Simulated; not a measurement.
# C₁₀H₂₂S: single points with varied inputs, part 2 of 2

Gaussian basis; the settings change from run to run. Earlier steps stand in the parts before.

## Step 9: SVWN5/cc-pVTZ-DK

Options: coordinates scaled by 0.96, relativity set to none.

Contents of in.yaml:

```yaml
crystal:
  periodic: [false, false, false]
  atoms:
    - {symbol: C, position_ang: [0.102627, 2.923521, 3.609197]}
    - {symbol: C, position_ang: [-0.148579, 3.226720, 2.205461]}
    - {symbol: C, position_ang: [0.305366, 2.174024, 1.302902]}
    - {symbol: C, position_ang: [0.053413, 2.475530, -0.102979]}
    - {symbol: C, position_ang: [0.569285, 1.478704, -1.039287]}
    - {symbol: C, position_ang: [-0.068408, 0.169168, -0.940238]}
    - {symbol: C, position_ang: [0.426271, -0.776159, -1.936763]}
    - {symbol: C, position_ang: [-0.244750, -2.074425, -1.930232]}
    - {symbol: C, position_ang: [-0.037544, -2.841566, -0.704796]}
    - {symbol: C, position_ang: [-0.677013, -4.152012, -0.709174]}
    - {symbol: S, position_ang: [0.036361, -5.169260, -1.938462]}
    - {symbol: H, position_ang: [1.128197, 2.787000, 3.788497]}
    - {symbol: H, position_ang: [-0.230682, 3.694181, 4.237588]}
    - {symbol: H, position_ang: [-0.387592, 2.041324, 3.899120]}
    - {symbol: H, position_ang: [0.325456, 4.130462, 1.948145]}
    - {symbol: H, position_ang: [-1.177993, 3.388085, 2.057026]}
    - {symbol: H, position_ang: [1.337824, 2.016043, 1.444278]}
    - {symbol: H, position_ang: [-0.164901, 1.271241, 1.569018]}
    - {symbol: H, position_ang: [0.482027, 3.409791, -0.328677]}
    - {symbol: H, position_ang: [-0.983273, 2.589364, -0.252787]}
    - {symbol: H, position_ang: [1.607136, 1.370018, -0.894127]}
    - {symbol: H, position_ang: [0.451006, 1.837719, -2.021400]}
    - {symbol: H, position_ang: [-1.110286, 0.281754, -1.055879]}
    - {symbol: H, position_ang: [0.078134, -0.221247, 0.023910]}
    - {symbol: H, position_ang: [0.322079, -0.346174, -2.891289]}
    - {symbol: H, position_ang: [1.460436, -0.919520, -1.796370]}
    - {symbol: H, position_ang: [-1.278506, -1.935874, -2.078875]}
    - {symbol: H, position_ang: [0.091826, -2.637243, -2.751266]}
    - {symbol: H, position_ang: [0.993855, -2.959498, -0.531734]}
    - {symbol: H, position_ang: [-0.418498, -2.310336, 0.118052]}
    - {symbol: H, position_ang: [-1.704426, -4.054495, -0.896636]}
    - {symbol: H, position_ang: [-0.549898, -4.616819, 0.220446]}
    - {symbol: H, position_ang: [-0.588918, -6.249993, -1.622658]}
basis:
  gaussian: {orbitals: cc-pVTZ-DK}
hamiltonian: {xc: {name: SVWN5}, pseudopotentials: {relativity: none}}
```

Started as:

```bash
dft run in.yaml --threads 11 --pin off --events-out ev --progress --plain --max-ram 174080MiB --backend cuda --devices 0, --max-vram 75GiB
```

Log:

```text
Functional definition: SVWN5
  name "SVWN5"
  cite "Dirac, Proc. Camb. Phil. Soc. 26, 376 (1930) doi:10.1017/S0305004100016108"
  cite "Slater, Phys. Rev. 81, 385 (1951) doi:10.1103/PhysRev.81.385"
  cite "Vosko, Wilk & Nusair, Can. J. Phys. 58, 1200 (1980) doi:10.1139/p80-159"
  exchange = slater_x
  correlation = vwn5_c
3240 factors; their error is unknown
mean field evaluation 1: about -21374.8053 eV, gradient 1.4e2 eV
mean field evaluation 2: about -21219.7484 eV, gradient 2.6e2 eV
mean field evaluation 4: about -21420.5768 eV, gradient 1.9e1 eV
mean field evaluation 8: about -21421.4439 eV, gradient 3.9e-1 eV
mean field evaluation 16: about -21421.3535 eV, gradient 1.3e-2 eV
mean field -21421.35348181 eV, -787.2202205416 hartree, gradient 1.0e-5 eV, S^2 0.000000; 0 other end points of the search recorded, 0 dependent functions left out
reference -21421.35354672 eV, -787.2202229271 hartree; 49, 49 occupied and 593, 593 virtual orbitals, 3240 factors
WARN: the results are in doubt because the basis set is contracted for relativity, which is off
Total energy: -21421.35354672 eV, -787.2202229271 hartree
In doubt: the basis set is contracted for relativity, which is off
```

It took 2.6 s on 1 × H100 with 11 threads of AMD EPYC 7R13, shared host.

## Step 10: revPBE/ANO-RCC-VTZP

This run has atoms shaken by 0.15 Å, D3(BJ) dispersion, the search for lower states set to off.

Contents of in.yaml:

```yaml
crystal:
  periodic: [false, false, false]
  atoms:
    - {symbol: C, position_ang: [-0.143771, 2.923920, 3.548561]}
    - {symbol: C, position_ang: [-0.357186, 3.572444, 2.237307]}
    - {symbol: C, position_ang: [0.359386, 2.121411, 1.198895]}
    - {symbol: C, position_ang: [-0.234877, 2.648696, -0.079631]}
    - {symbol: C, position_ang: [0.829365, 1.514510, -1.283597]}
    - {symbol: C, position_ang: [0.034703, 0.178535, -1.150891]}
    - {symbol: C, position_ang: [0.380063, -1.021988, -1.949991]}
    - {symbol: C, position_ang: [-0.244457, -2.070442, -1.968506]}
    - {symbol: C, position_ang: [-0.356673, -2.712962, -0.696378]}
    - {symbol: C, position_ang: [-0.829719, -4.192667, -0.758122]}
    - {symbol: S, position_ang: [0.105679, -5.559909, -2.149293]}
    - {symbol: H, position_ang: [1.302436, 2.608455, 3.856986]}
    - {symbol: H, position_ang: [-0.242304, 4.112074, 4.365281]}
    - {symbol: H, position_ang: [-0.390456, 2.154862, 4.109758]}
    - {symbol: H, position_ang: [-0.001077, 4.391640, 2.044605]}
    - {symbol: H, position_ang: [-1.128367, 3.348510, 2.068023]}
    - {symbol: H, position_ang: [1.469149, 2.268409, 1.780625]}
    - {symbol: H, position_ang: [0.062149, 1.123343, 1.586402]}
    - {symbol: H, position_ang: [0.807473, 3.513580, -0.386109]}
    - {symbol: H, position_ang: [-1.076136, 2.693827, -0.107413]}
    - {symbol: H, position_ang: [1.673225, 1.276769, -0.652789]}
    - {symbol: H, position_ang: [0.640557, 1.910566, -2.125239]}
    - {symbol: H, position_ang: [-1.343620, 0.314965, -1.168731]}
    - {symbol: H, position_ang: [-0.076272, -0.157554, -0.041182]}
    - {symbol: H, position_ang: [0.316667, -0.476780, -3.188103]}
    - {symbol: H, position_ang: [1.688838, -1.431508, -2.311005]}
    - {symbol: H, position_ang: [-1.258588, -2.047209, -2.210553]}
    - {symbol: H, position_ang: [-0.079723, -2.953311, -3.110280]}
    - {symbol: H, position_ang: [0.904306, -3.140579, -0.551384]}
    - {symbol: H, position_ang: [-0.239290, -2.418000, 0.181864]}
    - {symbol: H, position_ang: [-1.786104, -4.219209, -0.720121]}
    - {symbol: H, position_ang: [-0.477617, -4.907451, 0.172450]}
    - {symbol: H, position_ang: [-0.630627, -6.611926, -1.881763]}
basis:
  gaussian: {orbitals: ANO-RCC-VTZP}
hamiltonian: {xc: {name: revPBE}, dispersion: d3bj}
scf: {lower_state_search: off}
```

The command is unchanged.

Log, cut to the lines that bear on the results:

```text
Functional definition: revPBE
  name "revPBE"
  cite "Zhang & Yang, Phys. Rev. Lett. 80, 890 (1998) doi:10.1103/PhysRevLett.80.890"
  cite "Perdew, Burke & Ernzerhof, Phys. Rev. Lett. 77, 3865 (1996) doi:10.1103/PhysRevLett.77.3865"
[...]
3748 factors; their error is unknown
[...]
mean field -21574.49603669 eV, -792.8481056296 hartree, gradient 4.0e-6 eV, S^2 0.000000; 0 other end points of the search recorded, 0 dependent functions left out
reference -21574.49621780 eV, -792.8481122854 hartree; 49, 49 occupied and 593, 593 virtual orbitals, 3748 factors
Total energy: -21576.78568525 eV, -792.9322486622 hartree
Relativity: scalar
Checks for a lower state left out: stability, starts, cluster_reference, orbital_swaps, neighbouring_geometries, increment
```

It took 6.5 s on 1 × H100 with 11 threads of AMD EPYC 7R13, shared host.

## Step 11: The runs in one table

```csv
level,charge,multiplicity,geometry,functions,energy (eV),time
PBE/6-31G,1,2,"relaxed, point charge",147,-21536.327,6.5 s
B3LYP5/6-31G,0,1,relaxed,147,-21552.206,2.1 s
PBEsol/aug-cc-pVTZ,0,1,relaxed,1016,-21484.975,6.5 s
CCSD/6-31++G**,0,1,relaxed,345,-21520.044,6.5 s
HSE06/cc-pVTZ-DK,0,1,relaxed,642,-21585.789,12 s
PBE0-DH/cc-pVTZ-DK,0,1,relaxed,642,-21586.488,9 s
revPBE/def2-SVP,-1,2,shaken,268,-21541.261,14 s
SVWN5/cc-pVTZ-DK,0,1,scaled,642,-21421.354,2.6 s
revPBE/ANO-RCC-VTZP,0,1,shaken,642,-21576.786,6.5 s
```

## Step 12: Summary of results

This closing draws on all 2 parts.

| quantity | value |
| --- | --- |
| runs | 9 |
| quickest | B3LYP5/6-31G, 2.1 s |
| slowest | revPBE/def2-SVP, 14 s |
| spread of total energies, same state and geometry | 101.5 eV |
| dipole, same state and geometry | 1.58 to 1.90 D |

revPBE/def2-SVP took 7 times as long as B3LYP5/6-31G. The jobs differ in tasks and options as well as level. The totals spread over 102 eV; they can't be compared across methods or bases. Some of these runs are scalar-relativistic and others not, which shifts the totals of all-electron atoms past neon by eV; core potentials, where a basis has them, take the core out of the total altogether. At the PBE0-D4/def2-TZVP geometry and in the same state, runs without warnings or point charges leave forces up to 1.81 eV/Å (B3LYP5/6-31G). At that geometry and state the dipole changes by 20 % between the lowest and highest value.
